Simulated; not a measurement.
# KRe3Pt2: from a guess to a relaxed structure, part 4 of 4

Where does this trial cell of KRe3Pt2 go when cell and atoms are let free?

DFT PBE, scalar-relativistic, plane waves, PAW. Earlier steps stand in the parts before.

## (6) Relaxation on the finer mesh

The end of the coarse run is made exact in the group found at a tolerance of 0.06 Å and reduced to its primitive cell.

Contents of input.yaml:

```yaml
crystal:
  lattice:
    - [5.2743310937, 0.0, 0.0]
    - [-2.6371655469, 4.5677047152, 0.0]
    - [0.0, 0.0, 4.5846849358]
  atoms:
    - { symbol: K, position: [0.0, 0.0, 0.0] }
    - { symbol: Re, position: [0.5, 0.0, 0.5] }
    - { symbol: Re, position: [0.5, 0.5, 0.5] }
    - { symbol: Re, position: [0.0, 0.5, 0.5] }
    - { symbol: Pt, position: [0.3333333333, 0.6666666667, 0.0] }
    - { symbol: Pt, position: [0.6666666667, 0.3333333333, 0.0] }
basis:
  ecutwfc: 420
kpoints:
  mp_grid: { grid: [12, 12, 8] }
hamiltonian:
  xc: pbe
scf:
  occupations: { method: gaussian, width: 0.1 }
output:
  forces: true
  stress: true
  eigenvalues: true
  write_density: true
  write_potential: true
  elf: true
  volumetric_format: npy
relax:
  adjacent_minimum: "off"
  f_tol: 0.01
  max_steps: 80
  cell: { stress_tol: 0.05 }
```

Command:

```console
$ dft run input.yaml --threads 1 --pin off --max-ram 2560MiB --backend cpu --events-out ev --progress --plain --runs-dir out
```

The log of the run:

```text
Warning: RAYON_NUM_THREADS=1 ignored (pool sized by the plan → 1); use --threads N
Engine: dft, x86_64-unknown-linux-gnu
Pseudopotentials: kind: paw
Pseudopotential: K, paw, valence charge 9, recommended cutoff 420 eV (normal), K.paw
Pseudopotential: Re, paw, valence charge 15, recommended cutoff 420 eV (normal), Re.paw
Pseudopotential: Pt, paw, valence charge 18, recommended cutoff 420 eV (normal), Pt.paw
Functional definition: PBE
  parameter kappa = 0.804
  parameter beta = 0.06672455060314922
  exchange = pbe_x(kappa = kappa, mu = beta*pi^2/3)
  correlation = pbe_c(beta = beta)
Crystal: 6 atoms, lattice volume = 110.452 Å³
Basis set: ecut = 420 eV, 2193 PW (Γ), exchange–correlation on 72×72×64 points (8 copies of the dense FFT grid, shifted against one another)
Bands: 54, of which v1, the nominal top of the filled ones, is band 45 counted from 1 (44 counted from 0)
Symmetry: 24 space group operations
Space group: P6/mmm (ITA 191), of the structure as read, at distance tolerance 4.8e-5 Å
k-points: 95 of 1152
Non-local potential: K, projectors of the file, l = 0: 3, l = 1: 2, l = 2: 2
Non-local potential: Re, projectors of the file, l = 0: 3, l = 1: 2, l = 2: 2, l = 3: 1
Non-local potential: Pt, projectors of the file, l = 0: 3, l = 1: 2, l = 2: 2, l = 3: 1
PAW form: soft (Blöchl's): semilocal exchange-correlation on the pseudo side does not see the compensation charge
PAW one-centre angular grid: K, 110 points (default); XC on 64 Gauss nodes
PAW one-centre angular grid: Re, 590 points (default); XC on 64 Gauss nodes
PAW one-centre angular grid: Pt, 590 points (default); XC on 64 Gauss nodes
Initial density: superposition of atomic densities (neutral atoms: chi_scale 0, normalization atom), corrected by the library's trained network
Initial wavefunctions: pseudopotential atomic-orbital guess
Functional: x = pbe(κ = 0.804, μ = 0.2195149727645171), c = pbe(β = 0.06672455060314922)
SCF iter   1: F=—  HF=-59184.635261 eV  |F-HF|=—  |Δ(HF+E_count)|=         —  Δρ=8.34e-3  dr2=1.55e-1  ethr=1.77e-3  ⟨swp⟩=5.3  Hψ=17873  notcnv=0
preconditioner: auto → Kerker (q_TF=auto, 2.637 Å⁻¹)  [metal: Δε(μ)=0.008 eV  Ē_g=6.304 eV  σ=0.100 eV  W_gap=0.04  n_scr=26 (ndim 8)  ℏωp=24.5 eV  f_vac=0.004  D(μ)=5.77/eV (n_scr^D=70)]
SCF iter   2: F=—  HF=-59184.620173 eV  |F-HF|=—  |Δ(HF+E_count)|=   1.51e-2  Δρ=4.34e-3  dr2=5.02e-2  ethr=1.72e-4  ⟨swp⟩=1.0  Hψ=5985  notcnv=0
SCF iter   3: F=—  HF=-59184.611367 eV  |F-HF|=—  |Δ(HF+E_count)|=   8.81e-3  Δρ=9.84e-4  dr2=3.31e-3  ethr=5.58e-5  ⟨swp⟩=1.9  Hψ=5923  notcnv=0
SCF iter   4: F=—  HF=-59184.610360 eV  |F-HF|=—  |Δ(HF+E_count)|=   1.01e-3  Δρ=3.65e-4  dr2=4.49e-4  ethr=3.68e-6  ⟨swp⟩=2.0  Hψ=6255  notcnv=0
SCF iter   5: F=—  HF=-59184.610237 eV  |F-HF|=—  |Δ(HF+E_count)|=   1.23e-4  Δρ=1.25e-4  dr2=3.43e-5  ethr=4.99e-7  ⟨swp⟩=2.0  Hψ=6632  notcnv=0
SCF iter   6: F=—  HF=-59184.610268 eV  |F-HF|=—  |Δ(HF+E_count)|=   3.08e-5  Δρ=3.32e-5  dr2=1.11e-6  ethr=3.81e-8  ⟨swp⟩=2.0  Hψ=7304  notcnv=0  defer=1
SCF iter   7: F=-59184.610269 eV  HF=-59184.610269 eV  |F-HF|=2.68e-8  |Δ(HF+E_count)|=   8.17e-7  Δρ=7.59e-6  dr2=5.76e-8  ethr=1.11e-10  ⟨swp⟩=11.3  Hψ=34891  notcnv=0
SCF 1 converged in 7 iterations: F = -59184.610269 eV  dr2 = 5.76e-8
relax step   1: F+E_penalty+E_count = -59184.61026888 eV  Δ(F+E_penalty+E_count) = +0.000e0 eV  max|allowed force component| = 2.737e-17 eV/Å  Δτ_max = 0.0000 Å  P = +0.370 GPa  Ω = 110.452 Å³  (7 SCF iters, dr2 threshold 1.00e-7 eV, accepted)
Crystal: 6 atoms, lattice volume = 111.040 Å³
Initial density: handed on by an earlier stage of this run
Initial wavefunctions: those handed on with the density
iter 1 solved again at ethr=3.26e-6 eV; its pass at ethr=3.10e-3 eV (dr2=2.93e-3 eV) is discarded
SCF iter   1: F=—  HF=-59184.609890 eV  |F-HF|=—  |Δ(HF+E_count)|=         —  Δρ=1.02e-3  dr2=3.08e-3  ethr=3.26e-6  ⟨swp⟩=2.9  Hψ=20423  notcnv=0
preconditioner: auto → Kerker (q_TF=auto, 2.634 Å⁻¹)  [metal: Δε(μ)=0.012 eV  Ē_g=6.265 eV  σ=0.100 eV  W_gap=0.07  n_scr=26 (ndim 8)  ℏωp=24.4 eV  f_vac=0.004  D(μ)=6.04/eV (n_scr^D=70)]
SCF iter   2: F=—  HF=-59184.609619 eV  |F-HF|=—  |Δ(HF+E_count)|=   2.70e-4  Δρ=5.08e-4  dr2=8.43e-4  ethr=3.26e-6  ⟨swp⟩=1.0  Hψ=5130  notcnv=0
SCF iter   3: F=—  HF=-59184.609513 eV  |F-HF|=—  |Δ(HF+E_count)|=   1.06e-4  Δρ=7.66e-5  dr2=1.52e-5  ethr=9.37e-7  ⟨swp⟩=1.1  Hψ=5141  notcnv=0
SCF iter   4: F=—  HF=-59184.609538 eV  |F-HF|=—  |Δ(HF+E_count)|=   2.42e-5  Δρ=1.77e-5  dr2=8.55e-7  ethr=1.69e-8  ⟨swp⟩=2.2  Hψ=7399  notcnv=0
iter 5 did not close the SCF: its close was put off for the readings that it lacked (scf_convergence_deferred on its scf_iter line)
SCF iter   5: F=-59184.609537 eV  HF=-59184.609537 eV  |F-HF|=4.42e-8  |Δ(HF+E_count)|=   1.97e-7  Δρ=5.39e-6  dr2=8.94e-8  ethr=9.50e-10  ⟨swp⟩=2.1  Hψ=6667  notcnv=0
SCF iter   6: F=-59184.609537 eV  HF=-59184.609537 eV  |F-HF|=8.19e-9  |Δ(HF+E_count)|=   1.71e-8  Δρ=2.31e-6  dr2=1.68e-8  ethr=9.93e-11  ⟨swp⟩=6.0  Hψ=29007  notcnv=0
SCF 2 converged in 6 iterations: F = -59184.609537 eV  dr2 = 1.68e-8
relax step   2: F+E_penalty+E_count = -59184.60953733 eV  Δ(F+E_penalty+E_count) = +7.315e-4 eV  max|allowed force component| = 1.388e-17 eV/Å  Δτ_max = 0.0000 Å  P = -0.611 GPa  Ω = 111.040 Å³  energy of the carried Pulay correction = -3.150e-4 eV  (6 SCF iters, dr2 threshold 4.12e-7 eV, rejected (line search))
Crystal: 6 atoms, lattice volume = 110.678 Å³
iter 1 solved again at ethr=1.33e-6 eV; its pass at ethr=3.10e-3 eV (dr2=1.20e-3 eV) is discarded
SCF iter   1: F=—  HF=-59184.610548 eV  |F-HF|=—  |Δ(HF+E_count)|=         —  Δρ=6.54e-4  dr2=1.24e-3  ethr=1.33e-6  ⟨swp⟩=2.2  Hψ=19690  notcnv=0
preconditioner: auto → Kerker (q_TF=auto, 2.636 Å⁻¹)  [metal: Δε(μ)=0.005 eV  Ē_g=6.277 eV  σ=0.100 eV  W_gap=0.03  n_scr=26 (ndim 8)  ℏωp=24.5 eV  f_vac=0.004  D(μ)=6.05/eV (n_scr^D=70)]
SCF iter   2: F=—  HF=-59184.610442 eV  |F-HF|=—  |Δ(HF+E_count)|=   1.06e-4  Δρ=3.22e-4  dr2=3.35e-4  ethr=1.33e-6  ⟨swp⟩=1.0  Hψ=5130  notcnv=0
SCF iter   3: F=—  HF=-59184.610395 eV  |F-HF|=—  |Δ(HF+E_count)|=   4.74e-5  Δρ=4.90e-5  dr2=7.00e-6  ethr=3.73e-7  ⟨swp⟩=1.1  Hψ=5140  notcnv=0
SCF iter   4: F=—  HF=-59184.610425 eV  |F-HF|=—  |Δ(HF+E_count)|=   3.07e-5  Δρ=1.14e-5  dr2=3.26e-7  ethr=7.77e-9  ⟨swp⟩=2.4  Hψ=7854  notcnv=0
SCF iter   5: F=—  HF=-59184.610425 eV  |F-HF|=—  |Δ(HF+E_count)|=   8.49e-8  Δρ=3.54e-6  dr2=3.64e-8  ethr=3.62e-10  ⟨swp⟩=2.0  Hψ=7219  notcnv=0
SCF iter   6: F=—  HF=-59184.610425 eV  |F-HF|=—  |Δ(HF+E_count)|=   6.56e-9  Δρ=1.58e-6  dr2=7.24e-9  ethr=4.04e-11  ⟨swp⟩=2.0  Hψ=6440  notcnv=0
SCF iter   7: F=—  HF=-59184.610425 eV  |F-HF|=—  |Δ(HF+E_count)|=  9.09e-10  Δρ=4.45e-7  dr2=3.89e-10  ethr=8.04e-12  ⟨swp⟩=2.0  Hψ=7201  notcnv=0
SCF iter   8: F=-59184.610425 eV  HF=-59184.610425 eV  |F-HF|=7.28e-12  |Δ(HF+E_count)|=    0.00e0  Δρ=1.13e-7  dr2=1.50e-11  ethr=1.00e-12  ⟨swp⟩=6.0  Hψ=22881  notcnv=0
SCF 3 converged in 8 iterations: F = -59184.610425 eV  dr2 = 1.50e-11
relax step   3: F+E_penalty+E_count = -59184.61042535 eV  Δ(F+E_penalty+E_count) = -1.565e-4 eV  max|allowed force component| = 3.701e-17 eV/Å  Δτ_max = 0.0000 Å  P = -0.006 GPa  Ω = 110.678 Å³  energy of the carried Pulay correction = -1.199e-4 eV  (8 SCF iters, accepted)
Initial wavefunctions: pseudopotential atomic-orbital guess (no wavefunctions were taken with the density)
iter 1 solved again at ethr=9.74e-8 eV; its pass at ethr=3.10e-3 eV (dr2=8.77e-5 eV) is discarded
SCF iter   1: F=—  HF=-59184.610528 eV  |F-HF|=—  |Δ(HF+E_count)|=         —  Δρ=6.87e-6  dr2=8.29e-9  ethr=9.74e-8  ⟨swp⟩=3.9  Hψ=30597  notcnv=0
eigensolver tolerance schedule: the retry pair's looser diagonalisation over-reported the residual by 10574.95 of it (diagonalisation noise at 0.50 of the residual, at the tolerance the schedule requests for it); recorded, not acted on — ethr = c·dr2/N_el stays at c = 1.0e-1
preconditioner: auto → Kerker (q_TF=auto, 2.636 Å⁻¹)  [metal: Δε(μ)=0.009 eV  Ē_g=6.279 eV  σ=0.100 eV  W_gap=0.05  n_scr=26 (ndim 8)  ℏωp=24.5 eV  f_vac=0.004  D(μ)=6.04/eV (n_scr^D=70)]
SCF iter   2: F=—  HF=-59184.610556 eV  |F-HF|=—  |Δ(HF+E_count)|=   2.78e-5  Δρ=3.70e-6  dr2=2.22e-9  ethr=9.21e-12  ⟨swp⟩=3.1  Hψ=11982  notcnv=0
iter 3 did not close the SCF: its close was put off for the readings that it lacked (scf_convergence_deferred on its scf_iter line)
SCF iter   3: F=-59184.610556 eV  HF=-59184.610556 eV  |F-HF|=2.91e-11  |Δ(HF+E_count)|=  5.75e-10  Δρ=4.80e-7  dr2=5.05e-11  ethr=2.46e-12  ⟨swp⟩=2.4  Hψ=8762  notcnv=0
iter 4 did not close the SCF: its close was put off for the readings that it lacked (scf_convergence_deferred on its scf_iter line)
SCF iter   4: F=-59184.610556 eV  HF=-59184.610556 eV  |F-HF|=2.18e-11  |Δ(HF+E_count)|=  2.91e-11  Δρ=1.27e-7  dr2=6.95e-12  ethr=1.00e-12  ⟨swp⟩=1.0  Hψ=5130  notcnv=0
iter 5 did not close the SCF: its close was put off for the readings that it lacked (scf_convergence_deferred on its scf_iter line)
SCF iter   5: F=-59184.610556 eV  HF=-59184.610556 eV  |F-HF|=0.00e0  |Δ(HF+E_count)|=  7.28e-12  Δρ=1.77e-8  dr2=4.19e-13  ethr=1.00e-12  ⟨swp⟩=1.0  Hψ=5130  notcnv=0
iter 6 did not close the SCF: its close was put off for the readings that it lacked (scf_convergence_deferred on its scf_iter line)
SCF iter   6: F=-59184.610556 eV  HF=-59184.610556 eV  |F-HF|=1.46e-11  |Δ(HF+E_count)|=  1.46e-11  Δρ=4.07e-9  dr2=4.37e-14  ethr=1.00e-12  ⟨swp⟩=1.0  Hψ=5130  notcnv=0
SCF iter   7: F=-59184.610556 eV  HF=-59184.610556 eV  |F-HF|=1.46e-11  |Δ(HF+E_count)|=  1.46e-11  Δρ=1.82e-9  dr2=9.44e-15  ethr=1.00e-12  ⟨swp⟩=3.0  Hψ=15510  notcnv=0
SCF 4 converged in 7 iterations: F = -59184.610556 eV  dr2 = 9.44e-15
relax step   4: F+E_penalty+E_count = -59184.61055556 eV  Δ(F+E_penalty+E_count) = -1.302e-4 eV  max|allowed force component| = 3.200e-17 eV/Å  Δτ_max = 0.0000 Å  P = -0.006 GPa  Ω = 110.678 Å³  stress off target by 2.84e-2 GPa  SCF on the basis re-selected at this cell (its energy is not comparable with the rows above)  (7 SCF iters)
basis re-selected at this cell: Δ(F+E_penalty+E_count) = -1.302e-4 eV, ΔP = -0.000 GPa vs the last step (what re-selecting the basis moved, of the pressure what is left beyond the Pulay correction that the steps carried, after the strain that the cell walked since its last selection, with what the two solves' SCF thresholds leave and, on support functions, any second-order correction that the steps lacked; it is no measure of the basis error at this ecutwfc). This SCF's stress stands 2.84e-2 GPa from its target on what of the cell is left free (relax.cell.stress_tol is 5.00e-2 GPa) and its largest allowed force component is 3.20e-17 eV/Å (relax.f_tol is 1.00e-2 eV/Å): within both
SCF converged after 7 iterations
Free energy (F): -59184.610556 eV
Harris-Foulkes:  -59184.610556 eV  (|F-HF|=1.46e-11)
Internal energy: -59184.580370 eV  (E = F + TS)
E sigma→0 (E₀):  -59184.595463 eV
Entropy (-TS):   -0.030185 eV (-5.031 meV/atom)
Fermi energy:    16.982864 eV
--- Per-component energies (eV) ---
  E_band       = -991.294042
  E_kinetic    = 3144.750112
  E_local      = -8041.805395  (includes V_loc(G=0)·N_el)
  E_nonlocal   = 563.335429
  E_hartree    = 3029.110862
  E_xc         = -1865.816160
  E_vxc        = -1676.529599  (∫ρ·V_xc dr)
  E_paw        = -45668.462443  (= ΣΔE_a)
  E_vpaw       = -1039.266536  (= ΣTr[D̂ρ^β])
  E_aug_tail   = 0.000220  (compensation charges beyond the density's cutoff)
  E_ewald      = -10345.692996
  E_smearing   = -0.030185  (= −TS)
  E_closure    = 0.000000  (closes the sum)
  Σ components = -59184.610556   (vs F -59184.610556, Δ=0.00e0)
--- Forces (eV/Å), atoms counted from 1 ---
  atom   1  K      0.00000000    -0.00000000     0.00000000
  atom   2  Re     0.00000000    -0.00000000     0.00000000
  atom   3  Re    -0.00000000    -0.00000000     0.00000000
  atom   4  Re     0.00000000     0.00000000     0.00000000
  atom   5  Pt    -0.00000000    -0.00000000     0.00000000
  atom   6  Pt     0.00000000     0.00000000     0.00000000
  max |Σ_I F_I| component: 4.63e-18 eV/Å
--- Stress (GPa, compression-positive) ---
        0.004899       0.000000       0.000000
        0.000000       0.004899       0.000000
        0.000000       0.000000      -0.028354
  P = ⅓ Tr σ = -0.0062 GPa (-0.062 kbar)
--- Band table (eV; the first three rows and the last of 95) ---
  k-point 0: bands = ["-81.2835", "-81.2797", "-63.1359", "-63.0377", "-63.0377", "-35.7467", "-35.7301", "-35.4169", "-35.4169", "-35.3597", "-35.3597", "-25.7530", "-25.1971", "-25.1971", "-25.0404", "-24.9022", "-24.9022", "-24.5666", "-24.4809", "-24.4809", "-11.6507", "4.5646", "4.5646", "4.7514", "8.1799", "11.0096", "12.5229", "12.5229", "12.5597", "12.8017", "12.8017", "13.0336", "13.0336", "13.1966", "13.2362", "13.4137", "13.4137", "14.5829", "14.5829", "14.7155", "16.6283", "16.6283", "16.9331", "16.9331", "18.2218", "18.2809", "18.3961", "18.3961", "18.5347", "19.5847", "19.5847", "20.7424", "20.7424", "22.0591"]
  k-point 1: bands = ["-81.2835", "-81.2797", "-63.1360", "-63.0377", "-63.0377", "-35.7457", "-35.7305", "-35.4171", "-35.4171", "-35.3596", "-35.3596", "-25.7512", "-25.1973", "-25.1973", "-25.0433", "-24.9014", "-24.9014", "-24.5666", "-24.4810", "-24.4810", "-11.6501", "4.5625", "4.5625", "4.7302", "8.3448", "11.0916", "11.7340", "12.4615", "12.4615", "12.6367", "12.6367", "13.0157", "13.0157", "13.2698", "13.7949", "13.7949", "14.2026", "14.5097", "14.5097", "14.5598", "16.6700", "16.6700", "17.0610", "17.0610", "17.5513", "18.2660", "18.4099", "18.4099", "18.5546", "19.1958", "19.1958", "20.9069", "20.9069", "22.0592"]
  k-point 2: bands = ["-81.2835", "-81.2797", "-63.1360", "-63.0376", "-63.0376", "-35.7435", "-35.7317", "-35.4178", "-35.4178", "-35.3595", "-35.3595", "-25.7470", "-25.1976", "-25.1976", "-25.0506", "-24.8994", "-24.8994", "-24.5665", "-24.4812", "-24.4812", "-11.6487", "4.5574", "4.5574", "4.6809", "8.7996", "10.9162", "11.3144", "11.9801", "11.9801", "12.9564", "12.9564", "13.1819", "13.1819", "13.3296", "14.1010", "14.1010", "14.1541", "14.3530", "14.3530", "15.4955", "16.2384", "16.5790", "16.5790", "17.5274", "17.5274", "18.2305", "18.4461", "18.4461", "18.6215", "18.7446", "18.7446", "20.9205", "20.9205", "21.9544"]
  k-point 94: bands = ["-81.2816", "-81.2816", "-63.0870", "-63.0870", "-63.0376", "-35.7367", "-35.7367", "-35.4241", "-35.3891", "-35.3891", "-35.3539", "-25.2682", "-25.2682", "-25.0250", "-24.9792", "-24.9792", "-24.8969", "-24.7477", "-24.7477", "-24.6683", "-11.6441", "4.5443", "4.5443", "4.6571", "11.3629", "11.3629", "11.7430", "11.7430", "11.9149", "12.7631", "13.1533", "13.1533", "13.2896", "13.4898", "13.4898", "14.9085", "15.0672", "15.0672", "15.1729", "15.1729", "15.5621", "15.7148", "16.1592", "16.5228", "16.5228", "16.7104", "16.7104", "17.4941", "18.3155", "18.3155", "18.9267", "19.5240", "19.5240", "20.0342"]
--- Relaxed structure (3 steps of the walk, 2 accepted, 1 SCFs on fresh bases) ---
  F+E_penalty+E_count = -59184.61055556 eV   max|allowed force component| = 3.200e-17 eV/Å   (the final SCF, on the basis selected at the relaxed cell)
  cell:  # Å, volume = 110.6784 Å³
    - [5.2790108792558454, 2.8893083740519393e-11, 0.0]
    - [-2.639505439652945, 4.571757528275542, 0.0]
    - [0.0, 0.0, 4.585928449535763]
  atoms:
    - { symbol: K, position: [7.845837713314833e-36, -1.1712240030680159e-36, 0.0] }
    - { symbol: Re, position: [0.5, 4.0389678347315804e-28, 0.49999999999999994] }
    - { symbol: Re, position: [0.5, 0.5000000000000001, 0.49999999999999994] }
    - { symbol: Re, position: [0.0, 0.5000000000000001, 0.49999999999999994] }
    - { symbol: Pt, position: [0.3333333333333332, 0.6666666666666669, 0.0] }
    - { symbol: Pt, position: [0.6666666666666667, 0.33333333333333337, 0.0] }
```

It took 3.5 min on 1 thread of Intel Xeon at 2.50GHz (Skylake/Cascade Lake), shared host; peak memory 0.7 GiB.

Step by step:

```
step  energy from step 1 (eV/cell)  largest force component (eV/Å)  pressure (GPa)  volume (Å³)
   1                        0.0000                          0.0000            0.37       110.45
   2                        0.0007                          0.0000           -0.61       111.04
   3                       -0.0002                          0.0000           -0.01       110.68
   4                       -0.0003                          0.0000           -0.01       110.68
```

Step 1 is the start. Step 4 repeats the geometry before it on a plane-wave basis chosen anew for that cell, so its energy need not be comparable with the rows above. Step 2 was tried and not accepted.

|  | before | after | change |
| --- | --- | --- | --- |
| a (Å) | 5.274 | 5.279 | +0.1 % |
| b (Å) | 5.274 | 5.279 | +0.1 % |
| c (Å) | 4.585 | 4.586 | 0.0 % |
| volume (Å³/atom) | 18.41 | 18.45 | +0.2 % |
| shortest distance (Å) | 2.637 | 2.640 | +0.1 % |
| space group (0.01 Å) | P6/mmm | P6/mmm | same |

Forces and stress were held to the start's 24 operations: a distortion of lower symmetry was not tested.

Density in a lattice plane of the grid's cell (edges 5.28 and 5.28 Å, at 0.000 of the third edge), which holds K and Pt.

Values in e/Å³, 12 rows by 12 columns:
```
 3.54  1.45  0.25  0.14  0.28  0.47  0.46  0.27  0.13  0.23  1.40  3.50
 0.88  0.25  0.16  0.47  1.68  2.77  1.53  0.43  0.15  0.22  0.81  1.40
 0.14  0.14  0.47  2.92  8.11  7.94  2.79  0.45  0.13  0.13  0.22  0.23
 0.13  0.28  1.68  8.11 12.02  8.11  1.68  0.28  0.13  0.13  0.15  0.13
 0.21  0.47  2.77  7.94  8.11  2.91  0.50  0.22  0.28  0.45  0.43  0.27
 0.25  0.46  1.53  2.79  1.68  0.50  0.27  0.50  1.68  2.79  1.53  0.46
 0.21  0.27  0.43  0.45  0.28  0.22  0.50  2.91  8.11  7.94  2.77  0.47
 0.13  0.13  0.15  0.13  0.13  0.28  1.68  8.11 12.02  8.11  1.68  0.28
 0.14  0.23  0.22  0.13  0.13  0.45  2.79  7.94  8.11  2.92  0.47  0.14
 0.88  1.40  0.81  0.22  0.15  0.43  1.53  2.77  1.68  0.47  0.16  0.25
 3.54  3.50  1.40  0.23  0.13  0.27  0.46  0.47  0.28  0.14  0.25  1.45
 4.12  3.54  0.88  0.14  0.13  0.21  0.25  0.21  0.13  0.14  0.88  3.54
```
Columns run along the first of these edges and rows up along the second, over one cell in 12 and 12 even steps from the bottom left corner. Atoms in the plane (fractional): K at (0.00, 1.00), Pt at (0.33, 0.67), Pt at (0.67, 0.33).

ELF in the same plane.

Ten even steps from ' ' (0.06) to '@' (0.87):
```
##@@@@%%==    ....::::::::::::..    ..++@@@@@@##
@@@@%%==..  ..::::--------::::::    ..**@@@@@@@@
@@##--    ..::--====++====----::    ..**@@@@@@@@
==..    ..--==++********++==--::      --**####**
      ::--==++##########++==--::        ......  
    ::--==++##########**++--::..                
....::--++**##########**==--::..................
..::::--++##########**==--::....::::::--::::::..
..::::==++**####**++==--::..::::----====----::::
..::::--==++++++==--::::::::::--==++++++==--::::
..::::----====----::::..::--==++**####**++==::::
....::::::--::::::....::--==**##########++--::::
....................::--==**##########**++--::..
                  ..::--++**##########++==--::  
    ......        ::--==++##########++==--::    
==**####**--      ::--==++********++==--..    ..
@@@@@@@@@@**..    ::----====++====--::..    --##
@@@@@@@@@@**..    ::::::--------::::..  ..==%%@@
####@@@@@@++..    ..::::::::::::....    ==%%@@@@
++##@@@@%%--    ..................    --%%@@@@##
```
Columns run along the first of these edges and rows up along the second, over one cell in 24 and 20 even steps from the bottom left corner. Atoms in the plane (fractional): K at (0.00, 1.00), Pt at (0.33, 0.67), Pt at (0.67, 0.33).

Both are smooth fields of the valence electrons: close to the nuclei they are not physical.

Maxima of ELF outside the ion cores: 0.47 between the atoms, 1.5 Å from Re.

## (7) Outcome

The summary covers parts 1 to 4. Changes of volume or cell count from the first structure of part 1.

```
                              quantity                                                                       value
symmetry at the end (tolerance 0.05 Å)                                                space group P6/mmm (No. 191)
                     conventional cell  a = 5.279 Å, b = 5.279 Å, c = 4.586 Å, α = 90.00°, β = 90.00°, γ = 120.00°
                                volume                                                               18.45 Å³/atom
              energy over the elements                                                               +0.58 eV/atom
                       gap on the mesh                                                                none (metal)
```

**Reading.** The symmetry goes from space group P-3m1 (No. 164) to space group P6/mmm (No. 191), and the volume per atom shrinks by 3.5 % from the first guess. With a positive formation energy it can't be a ground state. No finished test with a distortion of lower symmetry is shown, so the end may be a saddle point. Spin-orbit coupling is left out for Pt, Re. Other magnetic orders were not searched.
